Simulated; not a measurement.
**Rh (Rhodium): elastic constants**

Aim: for Rh (Rhodium), compute the elastic constants.

The COD entry's cell or inner coordinates are ideal or old and differ from later refinements, so a difference from it is no clean test against experiment.

Program: an electronic-structure code. Level of theory: DFT PBEsol, scalar-relativistic, plane waves, PAW. These are calculated values, not measurements.

2 further runs of the same task are left out: 2 set aside as unsound or not needed.

### Step 1. The starting structure

Symmetry: Fm-3m, No. 225, cubic system. The conventional cell has a = 3.784 Å, b = 3.784 Å, c = 3.784 Å, α = 90.00°, β = 90.00°, γ = 90.00°. Rh (site symmetry m-3m) has 12 Rh at 2.68 Å as nearest neighbours.

Coordinates:

```
CELL_PARAMETERS angstrom
0.00000 1.89209 1.89209
1.89209 0.00000 1.89209
1.89209 1.89209 0.00000
ATOMIC_POSITIONS crystal
Rh 0.00000 0.00000 0.00000
```

It is the result of an earlier relaxation at this level (volume 13.55 Å³/atom; gap on the mesh: none (metal)).

### Step 2. Elastic constants, atoms relaxed

input.yaml

```yaml
crystal:
  lattice:
    - [0.0, 1.8920887394, 1.8920887394]
    - [1.8920887394, 0.0, 1.8920887394]
    - [1.8920887394, 1.8920887394, 0.0]
  atoms:
    - { symbol: Rh, position: [0.0, 0.0, 0.0] }
basis:
  ecutwfc: 420
kpoints:
  mp_grid: { grid: [20, 20, 20] }
hamiltonian:
  xc: pbesol
scf:
  occupations: { method: fermi_dirac, width: 0.15 }
output:
  forces: true
  stress: true
  eigenvalues: true
elastic:
  mode: relaxed_ion
  amplitude: 0.005
```

Run with:

```sh
$ dft run input.yaml --threads 1 --pin off --max-ram 2560MiB --backend cpu --events-out ev --progress --plain --runs-dir out
```

What does the calculation give? Wanted: C11, C12, C44; B, G, E; Poisson ratio; Debye temperature.

As calculated:

| quantity | value |
| --- | --- |
| C11, C12, C44 (relaxed-ion) | 455, 207, 204 GPa |
| B, G, E (Hill) (relaxed-ion) | 290, 167, 420 GPa |
| Poisson ratio (relaxed-ion) | 0.26 |
| Debye temperature | 505 K |

**Reading.** It is stable against strain: the least eigenvalue of C is 204 GPa. By Pugh's rule of thumb B/G = 1.73 (at 1.75) points to a borderline solid; Young's modulus ranges from about 326 to 495 GPa with direction. Measured bulk modulus of Rh: 264 GPa (quoted in “Thermal equation of state of rhodium characterized by XRD in a resistively heated diamond anvil cell”, 2024, pmc:11535440). This calculation gives 290 GPa (+9.7 %). The run is for a static lattice at zero temperature. For a metal these values are sensitive to the k mesh.

**Sources of the measured values.**

From “Thermal equation of state of rhodium characterized by XRD in a resistively heated diamond anvil cell”, 2024, pmc:11535440, for a bulk crystal of Rh: bulk modulus 264 ± 1 GPa.

Wall time of the runs: PBEsol cell relaxation (2 runs), 17 s each; PBEsol elastic-constant run, 2.1 min. They ran on one thread of Arm Neoverse N1. This isn't a like-for-like benchmark. The hosts were shared, so the times are rough. The program was a development build.
